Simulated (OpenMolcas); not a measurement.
# Ag³⁺ among point charges: CASSCF and CASPT2 levels and susceptibility

Aim: the splitting of the states of Ag³⁺ in the field of 6 point charges, its lowest levels with spin-orbit coupling and its magnetic susceptibility.

The numbers are computed with OpenMolcas 26.06 (state-averaged CASSCF and CASPT2, spin-orbit coupling by RASSI with atomic mean-field integrals), except any that are marked as measured or tabulated.

## 1. The system

* Species: Ag³⁺ (silver, Z = 47, 44 electrons)
* Basis: ANO-RCC-VDZP [6s5p3d1f], 43 functions
* Scalar Hamiltonian: DKH2, point nucleus
* Inactive shells: 1s 2s 2p 3s 3p 3d 4s 4p
* Active space: 8 electrons in 5 orbitals (4d)
* Some configurations of this space: 4d8
* Orbitals: optimised for each spin and parity, averaged over all roots

Outer shells as boxes (Hund's rule):

4d8
```
4d [↑↓][↑↓][↑↓][↑ ][↑ ]
```

The ion sits among 6 point charges of -1.7 e arranged as a trigonal antiprism (D3d), 1.97 Å from the ion, with a polar angle of 48.2° against the regular 54.74°.

Each step is its own input file, run in one work folder so that later steps find the files of earlier ones. Labels, J, g values, rates, χT and fits are worked out afterwards by a script from the matrices that RASSI stores. The input lists half of the charges; inversion (Group=XYZ) makes the rest.

## 2. GATEWAY and SEWARD: basis and integrals

a.inp

```
&GATEWAY
Coord
1

Ag 0.0 0.0 0.0
Basis=ANO-RCC-VDZP
Group=XYZ
NoMove
AngMom=0.0 0.0 0.0
AMFI
XField
3 Angstrom 0
0.000000 1.467839 1.313906 -1.700000
1.271186 -0.733919 1.313906 -1.700000
1.271186 0.733919 -1.313906 -1.700000
&SEWARD
```

Command:

```console
> OMP_NUM_THREADS=1 MOLCAS_MEM=1689 MOLCAS_PROJECT=a pymolcas a.inp > a.log
```

The program printed:

```text
Basis set label: AG.ANO-RCC...6S5P3D1F.

      Electronic valence basis set:
      ------------------
      Associated Effective Charge  47.000000 au
      Associated Actual Charge     47.000000 au
      Nuclear Model: Point charge

      Shell  nPrim  nBasis  Cartesian Spherical Contaminant
         s      21       6        X
         p      18       5        X
         d      13       3                 X
         f       6       1                 X
                  Relativistic Douglas-Kroll-Hess integrals:
                    - DKH order of Hamiltonian: 2
                    - DKH order of Properties : 0
                  Atomic mean-field integrals
```

## 3. CASSCF: triplets of even parity, 10 roots

a.inp

```
&RASSCF
FileOrb=start.orb
Symmetry=1
Spin=3
nActEl=8 0 0
Inactive=9 9
Ras2=5 0
CIRoot=10 10 1
SDav=10
CIMx=300
Iter=120 100
PrWF=0.3
OrbListing=Nothing
MaxOrb=0
>>> COPY $Project.JobIph JOB001
```

start.orb holds the contracted functions of the basis, ordered by shell, or the orbitals of the step before.

The program printed, cut to the lines that bear on the results:

```text
[...]
      Number of active orbitals                  5
[...]
      Spin quantum number                      1.0
[...]
      Active orbitals                            5   0
[...]
      Number of CSFs                            10
      Number of root(s) required                10
[...]
      Convergence after 10 iterations
[...]
      Natural orbitals and occupation numbers for root  1
      sym 1:   1.991036   1.008964   1.008964   2.000000   1.991036
      Natural orbitals and occupation numbers for root  2
      sym 1:   1.818219   1.181781   1.818219   1.181781   2.000000
      Natural orbitals and occupation numbers for root  3
      sym 1:   1.818219   2.000000   1.181781   1.818219   1.181781
::    RASSCF root number  1 Total energy:  -5317.93102108
::    RASSCF root number  2 Total energy:  -5317.90457428
::    RASSCF root number  3 Total energy:  -5317.90457428
[...]
::    RASSCF root number  7 Total energy:  -5317.87435673
::    RASSCF root number  8 Total energy:  -5317.83121379
::    RASSCF root number  9 Total energy:  -5317.83121373
::    RASSCF root number 10 Total energy:  -5317.79035733
```

## 4. CASSCF: singlets of even parity, 15 roots

a.inp

```
&RASSCF
FileOrb=start.orb
Symmetry=1
Spin=1
nActEl=8 0 0
Inactive=9 9
Ras2=5 0
CIRoot=15 15 1
SDav=15
CIMx=300
Iter=120 100
PrWF=0.3
OrbListing=Nothing
MaxOrb=0
>>> COPY $Project.JobIph JOB002
```

The program printed, cut to the lines that bear on the results:

```text
[...]
      Number of active orbitals                  5
[...]
      Spin quantum number                      0.0
[...]
      Active orbitals                            5   0
[...]
      Number of CSFs                            15
      Number of root(s) required                15
[...]
      Convergence after  7 iterations
[...]
      Natural orbitals and occupation numbers for root  1
      sym 1:   1.053249   1.956003   1.053493   1.938679   1.998575
      Natural orbitals and occupation numbers for root  2
      sym 1:   1.053294   1.952263   1.053449   1.999460   1.941534
      Natural orbitals and occupation numbers for root  3
      sym 1:   1.158568   1.904481   1.776087   1.194746   1.966119
::    RASSCF root number  1 Total energy:  -5317.86034228
::    RASSCF root number  2 Total energy:  -5317.86034228
::    RASSCF root number  3 Total energy:  -5317.83849871
[...]
::    RASSCF root number 12 Total energy:  -5317.79277857
::    RASSCF root number 13 Total energy:  -5317.75766383
::    RASSCF root number 14 Total energy:  -5317.75766383
::    RASSCF root number 15 Total energy:  -5317.65166384
```

## 5. RASSI: spin-orbit coupling between the states

a.inp

```
&RASSI
NrOfJobIphs=2 10 15
1 2 3 4 5 6 7 8 9 10
1 2 3 4 5 6 7 8 9 10 11 12 13 14 15
IphNames
JOB001
JOB002
EJob
SpinOrbit
DIPRint=1.0
SOCoupling=1000.0
Subsets=2
Property=9
'ANGMOM' 1 'ANGMOM' 2 'ANGMOM' 3 'MLTPL  1' 1 'MLTPL  1' 2 'MLTPL  1' 3
'AMFI' 1 'AMFI' 2 'AMFI' 3
SOProperty=3
'ANGMOM' 1 'ANGMOM' 2 'ANGMOM' 3
```

The program printed:

```text
SPIN-FREE ENERGIES:
  (Shifted by EMIN (a.u.) =      -5317.9310210833)

 SF State       Relative EMIN(au)   Rel lowest level(eV)    D:o, cm**(-1)      L_eff

     1             0.0000000000        0.0000000000              0.0000         3.0
     2             0.0264467986        0.7196540510           5804.4014         2.9
     3             0.0264468044        0.7196542091           5804.4026         2.9
     4             0.0401909111        1.0936504052           8820.8854         3.0
     5             0.0495643573        1.3487148703          10878.1190         2.9
     6             0.0566643400        1.5419152412          12436.3851         3.0
     7             0.0566643483        1.5419154681          12436.3870         3.0
    11             0.0706788061        1.9232682923          15512.2049         2.7
    12             0.0706788070        1.9232683173          15512.2051         2.7
    13             0.0925223712        2.5176619799          20306.3133         2.7
    14             0.0925223753        2.5176620917          20306.3142         2.7
     8             0.0998072952        2.7158948603          21905.1693         1.2
     9             0.0998073488        2.7158963183          21905.1811         1.2
    15             0.1059649005        2.8834518359          23256.6075         3.0
    16             0.1092186582        2.9719910933          23970.7247         3.2
    17             0.1185310474        3.2253941126          26014.5579         3.7
    18             0.1185310808        3.2253950219          26014.5653         3.7
    19             0.1331263737        3.6225531731          29217.8618         4.0
    20             0.1354863652        3.6867718146          29735.8201         3.9
    21             0.1382425048        3.7617701944          30340.7228         3.5
    22             0.1382425172        3.7617705313          30340.7255         3.5
    10             0.1406637561        3.8276557992          30872.1260         1.3
    23             0.1733572576        4.7172912952          38047.5202         3.9
    24             0.1733572582        4.7172913128          38047.5203         3.9
    25             0.2793572427        7.6016978313          61311.8279         0.5
     Dipole printing threshold changed to   1.00000000E+00
Eigenvalues of complex Hamiltonian:
   -----------------------------------
  (Shifted by EMIN (a.u.) =      -5317.9310210833)

 SO State       Relative EMIN(au)   Rel lowest level(eV)    D:o, cm**(-1)     J-value

     1            -0.0065473197        0.0000000000              0.0000         3.6
     2            -0.0051419217        0.0382428283            308.4492         3.2
     3            -0.0051419196        0.0382428845            308.4497         3.2
     4             0.0183641886        0.6778766752           5467.4441         3.2
     5             0.0183641889        0.6778766816           5467.4442         3.2
     6             0.0240788120        0.8333794990           6721.6590         2.8
     7             0.0240788145        0.8333795673           6721.6595         2.8
     8             0.0271277612        0.9163456320           7390.8260         2.9
     9             0.0318794777        1.0456464272           8433.7072         2.1
    10             0.0342644922        1.1105459773           8957.1574         1.9
    11             0.0342644947        1.1105460444           8957.1579         1.9
    12             0.0375698975        1.2004906362           9682.6100         2.5
    13             0.0396016077        1.2557762883          10128.5188         3.0
    14             0.0500483687        1.5400471374          12421.3179         2.4
    15             0.0500483692        1.5400471508          12421.3180         2.4
    16             0.0535717864        1.6359242166          13194.6186         2.0
    17             0.0554187633        1.6861830175          13599.9832         2.0
    18             0.0554187675        1.6861831333          13599.9841         2.0
    19             0.0587760866        1.7775404392          14336.8305         1.6
    20             0.0635283708        1.9068566801          15379.8363         2.2
    21             0.0635283741        1.9068567710          15379.8371         2.2
    22             0.0796701149        2.3460959151          18922.5397         1.8
    23             0.0796701150        2.3460959180          18922.5397         1.8
    24             0.0851821692        2.4960865525          20132.2958         1.8
    25             0.0851821951        2.4960872582          20132.3015         1.8
    26             0.0937413777        2.7289944817          22010.8249         1.9
    27             0.0994182500        2.8834700454          23256.7543         1.6
    28             0.0994182646        2.8834704420          23256.7575         1.6
    29             0.1039443202        3.0066306911          24250.1119         1.1
    30             0.1063121694        3.0710631489          24769.7948         2.6
    31             0.1063121719        3.0710632186          24769.7953         2.6
    32             0.1093706558        3.1542888028          25441.0549         3.7
    33             0.1145027989        3.2939415316          26567.4302         1.5
    34             0.1209295581        3.4688225580          27977.9408         2.9
    35             0.1209295789        3.4688231239          27977.9453         2.9
    36             0.1340219871        3.8250857024          30851.3968         2.8
    37             0.1364345209        3.8907340905          31380.8868         3.0
    38             0.1407745611        4.0088325997          32333.4155         2.9
    39             0.1407745725        4.0088329101          32333.4180         2.9
    40             0.1425996336        4.0584953544          32733.9726         1.5
    41             0.1425996353        4.0584953996          32733.9730         1.5
Weights of the five most important spin-orbit-free states for each spin-orbit state.

 SO State  Total energy (au)           Spin-free states, spin, and weights
 -------------------------------------------------------------------------------------------------------
    1        -0.006547       1 1.0  0.8508    2 1.0  0.0713    3 1.0  0.0713   15 0.0  0.0030   20 0.0  0.0015
    2        -0.005142       1 1.0  0.8753    2 1.0  0.0981    4 1.0  0.0155   14 0.0  0.0066    6 1.0  0.0020
    3        -0.005142       1 1.0  0.8753    3 1.0  0.0981    4 1.0  0.0155   13 0.0  0.0066    7 1.0  0.0020
    4         0.018364       3 1.0  0.4516    2 1.0  0.4260    7 1.0  0.0713   11 0.0  0.0243    4 1.0  0.0156
    5         0.018364       2 1.0  0.4516    3 1.0  0.4260    6 1.0  0.0713   12 0.0  0.0243    4 1.0  0.0156
    6         0.024079       2 1.0  0.6423    4 1.0  0.1544    5 1.0  0.0931    1 1.0  0.0489    3 1.0  0.0199
    7         0.024079       3 1.0  0.6423    4 1.0  0.1544    5 1.0  0.0931    1 1.0  0.0489    2 1.0  0.0199
    8         0.027128       3 1.0  0.3893    2 1.0  0.3893    4 1.0  0.1281    7 1.0  0.0447    6 1.0  0.0447
    9         0.031879       2 1.0  0.3984    3 1.0  0.3984    1 1.0  0.1366    5 1.0  0.0192   16 0.0  0.0144
   10         0.034264       4 1.0  0.5101    5 1.0  0.2136    2 1.0  0.1869    1 1.0  0.0604    6 1.0  0.0088
   11         0.034264       4 1.0  0.5101    5 1.0  0.2136    3 1.0  0.1869    1 1.0  0.0604    7 1.0  0.0088
   12         0.037570       4 1.0  0.6329    2 1.0  0.1055    3 1.0  0.1055    6 1.0  0.0763    7 1.0  0.0763
```

These steps: 4.8 s of run time, 1 thread of Arm Neoverse V2, shared host.

Spin-free states, with their symmetry labels:

```
state  degeneracy  E (cm-1)  free-ion L (%)
  3A2           1         0          F (97)
   3E           2      5804          F (96)
  3A1           1      8821         F (100)
  3A2           1     10878          F (95)
   3E           2     12436          F (98)
   1E           2     15512          D (73)
   1E           2     20306          D (73)
   3E           2     21905          P (95)
  1A1           1     23257          D (51)
  1A1           1     23971          G (55)
   1E           2     26015          G (79)
  1A2           1     29218         G (100)
  1A1           1     29736          G (97)
   1E           2     30341          G (72)
  3A2           1     30872          P (92)
   1E           2     38048          G (95)
  1A1           1     61312          S (95)
```

With spin-orbit coupling:

```csv
E (cm-1),Degeneracy,Label,2S+1,g
0.0,1,A1,3,
308.4,2,E,3,0.00 0.00 4.40
5467,2,E,3,0.00 0.00 5.33
6722,2,E,3,0.00 0.00 3.88
7391,1,A2,3,
8434,1,A1,3,
8957,2,E,3,0.00 0.00 5.90
9683,1,A2,3,
10129,1,A1,3,
12421,2,E,3,0.00 0.00 1.90
13195,1,A2,3,
13600,2,E,3,0.00 0.00 2.42
14337,1,A1,3,
15380,2,E,3,0.00 0.00 0.85
18923,2,E,3,0.00 0.00 2.74
20132,2,E,3,0.00 0.00 0.15
22011,1,A1,3,
23257,2,E,3,0.00 0.00 2.96
24250,1,A2,3,
24770,2,E,1,0.00 0.00 0.78
25441,1,A1,1,
26567,1,A1,1,
27978,2,E,1,0.00 0.00 1.44
30851,1,A2,1,
```

Principal g values are given for doublets only; a zero marks a field direction without first-order Zeeman splitting.

Powder χT (cm³ K/mol): 0.02 at 2 K, 0.06 at 5 K, 0.11 at 10 K, 0.23 at 20 K, 0.57 at 50 K, 1.11 at 100 K, 1.53 at 150 K, 1.79 at 200 K, 1.94 at 250 K, 2.04 at 300 K.

Orbitals of the lowest block (energies include the constant potential of the surroundings):

| shell | space | energy (hartree) | mean occupation | ⟨r²⟩ (bohr²) |
| --- | --- | --- | --- | --- |
| 1s | inactive | -940.6916 | 2.000 | 0.00127 |
| 2s | inactive | -140.5895 | 2.000 | 0.0213 |
| 2p | inactive | -125.8140 | 6.000 | 0.0169 |
| 3s | inactive | -26.0979 | 2.000 | 0.154 |
| 3p | inactive | -21.1063 | 6.000 | 0.155 |
| 3d | inactive | -13.2107 | 10.000 | 0.142 |
| 4s | inactive | -2.9870 | 2.000 | 0.948 |
| 4p | inactive | -1.4350 | 6.000 | 1.12 |
| 4d | RAS2 |  | 8.000 | 1.95 |

(Continued in part 2 of 2.)
